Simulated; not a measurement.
**SiO2: a line through an energy map**

How does the energy of SiO2 (P3_121, No. 152; 9 atoms in the cell) vary with equal normal strain along x, y and z, at amplitude of mode 9 (336 cm⁻¹) = 0.135 Å?

Program: an electronic-structure code. Level of theory: DFT LDA, scalar-relativistic, plane waves, PAW. These are calculated values, not measurements.

16 further runs of the same task are left out: 16 set aside as unsound or not needed.

**Experimental background.**

**Q: Which phase do the measurements concern?**

A: They concern α-quartz, the trigonal form of SiO₂ that is stable at ordinary pressure from low temperature up to roughly 570 °C. Its space group is P3₁21, or P3₂21 for crystals of the opposite hand. The two forms have the same phonon frequencies.

**Q: What are the infrared-active phonon frequencies?**

A: They were obtained at 1.5 K by fitting the infrared reflectivity of a polished y-cut single crystal, with the transverse (TO) and longitudinal (LO) frequencies as free parameters [1]. For the A2 modes, polarised along the c axis, the TO/LO pairs are 360.7/384.8, 497.9/553.6, 773.7/789.9 and 1073.0/1238.7 cm⁻¹ [1]. For the E modes numbered 3 to 8, polarised perpendicular to c, they are 391.5/403.0, 454.0/510.5, 695.9/698.4, 797.2/810.0, 1063.7/1230.7 and 1157.2/1154.9 cm⁻¹ [1].

The last E pair has its LO frequency below its TO frequency because it lies inside the wide TO–LO interval of the pair before it. A calculation that lists LO modes by rising frequency will place 1154.9 before 1230.7 cm⁻¹, so TO and LO modes should not be paired by rank there. Calculated LO frequencies need the long-range electric field, with the wavevector along c for A2 and perpendicular to c for E.

**Q: Where are the main features of the ultraviolet spectrum?**

A: At 10 K, the reflectivity of a polished z-cut crystal, taken at 17.5° incidence, peaks at about 10.4, 11.4, 14.1 and 17.3 eV [2]. At this small angle the light's electric field lies mostly perpendicular to c. Kramers–Kronig analysis of the reflectivity puts the first peak of the absorption spectrum at about 10.5 eV [2]. The reflectivity and absorption peaks are different quantities and need not coincide, so a calculated spectrum is best compared with the matching one.

The first peak is generally assigned to an exciton, and its energy is not a band gap. A calculation that omits the attraction between electron and hole is therefore no fair match for it, even if its gap is accurate.

**Q: How large is the piezoelectric response?**

A: A direct quasi-static measurement with a Berlincourt meter, on an X-cut single crystal at room temperature, gave d₁₁ = 2.5 ± 0.1 pm/V [3]. The same paper quotes 2.31 pm/V from earlier work on single crystals and considers its own result to be in line with it [3]. The difference is 0.19 pm/V, nearly twice the stated uncertainty. For the shear coefficient d₁₄, the value quoted from the earlier work is 0.727 pm/V [3].

**Q: What are the refractive indices?**

A: Quartz-type microcrystals, found in the solid residue of an evaporated aqueous silicon colloid, have an ordinary index of 1.544 and an extraordinary index of 1.553 [4]. The birefringence is thus +0.009. Both indices agree with the usual visible-light values for quartz, 1.54 and 1.55.

Sources

[1] "Low-temperature infrared dielectric function of hyperbolic $\alpha$-quartz" (2019, arXiv:1902.03072)
[2] "Temperature dependence of reflectivity of amorphous silicon dioxide: Evidence of delocalized excitons weakly scattered by phonons" (2010, arXiv:1009.3873)
[3] "Piezoelectricity in Nominally Centrosymmetric Phases" (2021, arXiv:2109.12074)
[4] "Energy Electronegativity and Chemical Bonding" (2022, doi:10.3390/molecules27238215)

The runs below aren't set against these values.

### Step 1. The system as given

It takes space group P3_121 (No. 152, trigonal). The conventional cell has a = 4.865 Å, b = 4.865 Å, c = 5.364 Å, α = 90.00°, β = 90.00°, γ = 120.00°. Si (site symmetry 2) has 4 O at 1.61 Å as nearest neighbours. O (site symmetry 1) is surrounded by 2 Si at 1.61 Å.

Structure file:

```cif
data_structure
_symmetry_space_group_name_H-M 'P3_121'
_symmetry_Int_Tables_number 152
_cell_length_a 4.8649
_cell_length_b 4.8649
_cell_length_c 5.3639
_cell_angle_alpha 90.000
_cell_angle_beta 90.000
_cell_angle_gamma 120.000
_cell_volume 109.94
loop_
_atom_site_label
_atom_site_type_symbol
_atom_site_symmetry_multiplicity
_atom_site_Wyckoff_symbol
_atom_site_fract_x
_atom_site_fract_y
_atom_site_fract_z
_atom_site_occupancy
Si1 Si 3 a 0.46449 0.00000 0.33333 1
O1 O 6 c 0.41097 0.27647 0.22149 1
```

It is the result of an earlier relaxation at this level (volume 12.22 Å³/atom; gap on the mesh: 5.83 eV).

### Step 2. What is varied

The energy is mapped over a normal mode and a strain (zone-centre modes of the cell shown) (x along [1 0 0], y along [1 2 0], z along [0 0 1] of the conventional cell).

First coordinate, amplitude of mode 9 (336 cm⁻¹), largest displacement in the unstrained cell: 7 values from −0.135 Å. Second coordinate, equal normal strain along x, y and z: 7 values from −2.50 %.

Nothing else is relaxed (the pattern is fixed in fractional coordinates). Energies count from the relaxed high-symmetry cell. Points are written as (first, second).

The modes come from a phonon run on the reference cell, made beforehand.

Displacement patterns for an amplitude of 1 (Å):

| atom | x1 | y1 | z1 |
| --- | --- | --- | --- |
| Si1 | 1.000 | 0.000 | 0.000 |
| Si2 | -0.500 | 0.866 | 0.000 |
| Si3 | -0.500 | -0.866 | 0.000 |
| O4 | 0.558 | 0.206 | 0.782 |
| O5 | -0.458 | 0.380 | 0.782 |
| O6 | -0.101 | -0.586 | 0.782 |
| O7 | -0.101 | 0.586 | -0.782 |
| O8 | 0.558 | -0.206 | -0.782 |
| O9 | -0.458 | -0.380 | -0.782 |

### Step 3. The run at (0.135 Å, −2.50 %)

input.yaml reads:

```yaml
crystal:
  lattice:
    - [4.7433015656, 0.0, 0.0]
    - [-2.3716507828, 4.1078196536, 0.0]
    - [0.0, 0.0, 5.2297567304]
  atoms:
    - { symbol: Si, position: [0.4922407973, 0.0, 0.3333333333] }
    - { symbol: Si, position: [0.0, 0.4922407973, 0.6666666667] }
    - { symbol: Si, position: [0.5077592027, 0.5077592027, 0.0] }
    - { symbol: O, position: [0.4297585388, 0.2830716711, 0.2411728869] }
    - { symbol: O, position: [0.7169283289, 0.1466868677, 0.5745062202] }
    - { symbol: O, position: [0.8533131323, 0.5702414612, 0.9078395536] }
    - { symbol: O, position: [0.2830716711, 0.4297585388, 0.7588271131] }
    - { symbol: O, position: [0.1466868677, 0.7169283289, 0.4254937798] }
    - { symbol: O, position: [0.5702414612, 0.8533131323, 0.0921604464] }
basis:
  ecutwfc: 520.0
kpoints:
  mp_grid: { grid: [6, 6, 4] }
hamiltonian:
  xc: lda
  pseudopotentials: { kind: paw, paw: { folder: soft_1 } }
scf:
  occupations: { method: gaussian, width: 0.05 }
output:
  forces: true
  stress: true
  eigenvalues: true
```

Started as:

```bash
> dft run input.yaml --threads 2 --pin off --max-ram 4096MiB --backend cpu --events-out ev --progress --plain --runs-dir out
```

Standard output, cut to the lines that bear on the results:

```text
Warning: <dir> the record states the generating functional pbe (its physics header spells it `PBE`), which answers neither for hamiltonian.xc's functional nor for the lda family's — results may be inconsistent (PPs are generated against a specific XC)
[...]
Warning: RAYON_NUM_THREADS=2 ignored (pool sized by the plan → 2); use --threads N
[...]
Pseudopotentials: kind: paw
Pseudopotential: Si, paw, valence charge 4, recommended cutoff 420 eV (normal), <dir>
Pseudopotential: O, paw, valence charge 6, recommended cutoff 420 eV (normal), <dir>
Functional definition: SPW92
[...]
Crystal: 9 atoms, lattice volume = 101.900 Å³
Basis set: ecut = 520 eV, 2725 PW (Γ)
Bands: 33, of which v1, the nominal top of the filled ones, is band 24 counted from 1 (23 counted from 0)
Symmetry: 6 space group operations
Space group: P3121 (ITA 152), of the structure as read, at distance tolerance 4.7e-5 Å
k-points: 24 of 144 (time reversal used)
[...]
SCF iter   1: F=—  HF=-5172.672932 eV  |F-HF|=—  |Δ(HF+E_count)|=         —  Δρ=1.41e-1  dr2=1.75e1  ethr=3.10e-3  ⟨swp⟩=7.0  Hψ=4328  notcnv=0  defer=5
[...]
SCF iter   8: F=-5167.221441 eV  HF=-5167.221441 eV  |F-HF|=1.06e-10  |Δ(HF+E_count)|=   4.04e-8  Δρ=1.59e-6  dr2=2.42e-9  ethr=1.84e-10  ⟨swp⟩=3.0  Hψ=3093  notcnv=0
[...]
SCF converged after 8 iterations
Free energy (F): -5167.221441 eV
[...]
E sigma→0 (E₀):  -5167.221441 eV
Fermi energy:    6.205828 eV
[...]
--- Forces (eV/Å), atoms counted from 1 ---
  atom   1  Si    -1.22445944     0.00000000    -0.00000000
  atom   2  Si     0.61222972    -1.06041298     0.00000000
  atom   3  Si     0.61222972     1.06041298     0.00000000
  atom   4  O     -1.24129023     0.05182238    -0.12866022
  atom   5  O      0.57576562    -1.10090006    -0.12866022
  atom   6  O      0.66552461     1.04907768    -0.12866022
  atom   7  O      0.66552461    -1.04907768     0.12866022
  atom   8  O     -1.24129023    -0.05182238     0.12866022
[...]
--- Stress (GPa, compression-positive) ---
       16.636629       0.000000       0.000000
        0.000000      16.636629      -0.000000
        0.000000      -0.000000      16.396859
  P = ⅓ Tr σ = 16.5567 GPa (165.567 kbar)
--- Band table (eV; the first three rows and the last of 24) ---
[...]
```

Wall time 11 s (2 threads of Arm Neoverse N1, shared host); peak memory 0.34 GiB.

That is 1.01 eV from the zero.

### Step 4. Grid point (0.135 Å, −1.67 %)

Edit input.yaml of step 3 so:

```diff
@@ -2,5 +2,5 @@
   lattice:
-    - [4.7433015656, 0.0, 0.0]
-    - [-2.3716507828, 4.1078196536, 0.0]
-    - [0.0, 0.0, 5.2297567304]
+    - [4.7836804405, 0.0, 0.0]
+    - [-2.3918402203, 4.142788785, 0.0]
+    - [0.0, 0.0, 5.2742767108]
   atoms:
```

Started as:

```bash
> dft run input.yaml --threads 2 --pin off --max-ram 4096MiB --backend cpu --events-out ev --progress --plain --runs-dir out
```

Standard output, cut to the lines that bear on the results:

```text
[...]
SCF converged after 8 iterations
Free energy (F): -5167.438895 eV
[...]
E sigma→0 (E₀):  -5167.438895 eV
Fermi energy:    5.881393 eV
[...]
--- Forces (eV/Å), atoms counted from 1 ---
  atom   1  Si    -1.27932592    -0.00000000     0.00000000
  atom   2  Si     0.63966296    -1.10792875    -0.00000000
  atom   3  Si     0.63966296     1.10792875     0.00000000
  atom   4  O     -0.95462736     0.00195990    -0.37312046
  atom   5  O      0.47561635    -0.82771149    -0.37312046
  atom   6  O      0.47901100     0.82575159    -0.37312046
  atom   7  O      0.47901100    -0.82575159     0.37312046
  atom   8  O     -0.95462736    -0.00195990     0.37312046
[...]
--- Stress (GPa, compression-positive) ---
       10.499737      -0.000000       0.000000
       -0.000000      10.499737      -0.000000
        0.000000      -0.000000       9.370346
  P = ⅓ Tr σ = 10.1233 GPa (101.233 kbar)
--- Band table (eV; the first three rows and the last of 24) ---
[...]
```

Run time: 9.9 s. Hardware: 2 threads of Arm Neoverse N1, shared host; peak memory 0.35 GiB.

On the map this point reads 0.79 eV.

### Step 5. The run at (0.135 Å, −0.83 %)

Edit input.yaml of step 4 so:

```diff
@@ -2,5 +2,5 @@
   lattice:
-    - [4.7836804405, 0.0, 0.0]
-    - [-2.3918402203, 4.142788785, 0.0]
-    - [0.0, 0.0, 5.2742767108]
+    - [4.8245458078, 0.0, 0.0]
+    - [-2.4122729039, 4.1781792313, 0.0]
+    - [0.0, 0.0, 5.3193330764]
   atoms:
```

Started as:

```bash
> dft run input.yaml --threads 2 --pin off --max-ram 4096MiB --backend cpu --events-out ev --progress --plain --runs-dir out
```

Standard output, cut to the lines that bear on the results:

```text
Warning: <dir> the record states the generating functional pbe (its physics header spells it `PBE`), which answers neither for hamiltonian.xc's functional nor for the lda family's — results may be inconsistent (PPs are generated against a specific XC)
[...]
Warning: RAYON_NUM_THREADS=2 ignored (pool sized by the plan → 2); use --threads N
[...]
[... 4 set-up lines as earlier in the session ...]
[...]
Crystal: 9 atoms, lattice volume = 107.226 Å³
Basis set: ecut = 520 eV, 2869 PW (Γ)
Bands: 33, of which v1, the nominal top of the filled ones, is band 24 counted from 1 (23 counted from 0)
[... 1 set-up line as earlier in the session ...]
Space group: P3121 (ITA 152), of the structure as read, at distance tolerance 4.8e-5 Å
k-points: 24 of 144 (time reversal used)
[...]
SCF iter   1: F=—  HF=-5172.470393 eV  |F-HF|=—  |Δ(HF+E_count)|=         —  Δρ=1.31e-1  dr2=1.63e1  ethr=3.10e-3  ⟨swp⟩=7.0  Hψ=4179  notcnv=0  defer=7
[...]
SCF iter   8: F=-5167.559221 eV  HF=-5167.559221 eV  |F-HF|=5.81e-10  |Δ(HF+E_count)|=   5.37e-8  Δρ=1.64e-6  dr2=2.59e-9  ethr=2.08e-10  ⟨swp⟩=13.7  Hψ=4158  notcnv=0
[...]
SCF converged after 8 iterations
Free energy (F): -5167.559221 eV
[...]
E sigma→0 (E₀):  -5167.559221 eV
Fermi energy:    5.559270 eV
[...]
--- Forces (eV/Å), atoms counted from 1 ---
  atom   1  Si    -1.32751870    -0.00000000    -0.00000000
  atom   2  Si     0.66375935    -1.14966492     0.00000000
  atom   3  Si     0.66375935     1.14966492     0.00000000
  atom   4  O     -0.68627076    -0.04446751    -0.60022547
  atom   5  O      0.38164537    -0.57209416    -0.60022547
  atom   6  O      0.30462539     0.61656166    -0.60022547
  atom   7  O      0.30462539    -0.61656166     0.60022547
  atom   8  O     -0.68627076     0.04446751     0.60022547
[...]
--- Stress (GPa, compression-positive) ---
        4.914001       0.000000       0.000000
        0.000000       4.914001       0.000000
        0.000000      -0.000000       2.986201
  P = ⅓ Tr σ = 4.2714 GPa (42.714 kbar)
--- Band table (eV; the first three rows and the last of 24) ---
[...]
```

Run time: 10 s. Hardware: 2 threads of Arm Neoverse N1, shared host; peak memory 0.35 GiB.

That is 0.67 eV from the zero.

[end of part 1 of 2]
